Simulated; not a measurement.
Crystal: Cu3O2.

```
CELL_PARAMETERS angstrom
-2.02298 2.02298 3.67362
2.02298 -2.02298 3.67362
2.02298 2.02298 -3.67362
ATOMIC_POSITIONS crystal
Cu 0.00000 0.00000 0.00000
Cu 0.75000 0.25000 0.50000
Cu 0.25000 0.75000 0.50000
O 0.50000 0.00000 0.50000
O 0.00000 0.50000 0.50000
```

The cell comes from a database or a generator and needn't be the stable form of this composition.

Base run:

| Quantity | Value |
| --- | --- |
| Program | unnamed code |
| Functional | PBEsol |
| Potentials or basis | built-in PAW |
| Cutoff | 420 eV |
| Density cutoff | 1680 eV |
| k mesh | 9 × 9 × 9 |
| Occupations | fermi-dirac, width 0.05 eV |
| Spin | no spin polarisation |

Its results: band gap on the k mesh none (metal or under the smearing width); pressure -6.2 GPa.

Q: The run is repeated on the same cell with these changes: functional from PBEsol to revPBE. What comes out?

A: Band gap on the k mesh none (metal or under the smearing width); pressure 4.1 GPa.

revPBE binds less tightly than PBEsol, so the same cell stands under more pressure.

Caveats: an odd number of electrons without spin polarisation forces a metal; a magnetic or distorted state may lie lower; the run has no spin polarisation; semilocal functionals often make such compounds metallic where correlation or magnetic order opens a gap, which also shifts bond lengths; the PAW data sets come from PBE, with cores solved anew for the run's functional, which leaves a small shift of forces and pressure; the density of states is complete only up to the lowest level of the last band computed; the potentials were made for another functional, which shifts forces and pressure (some runs).

Not every run made on this cell is shown here.

Two timed runs behind this (inputs of 5 atoms) needed 23 s of wall time each, on 2 threads of Arm Neoverse V1. Launch command: `dft run input.yaml --threads 2 --pin off --max-ram 5632MiB --backend cpu --events-out ev --progress --plain --runs-dir out`. The hosts were shared, and the program was a development build.
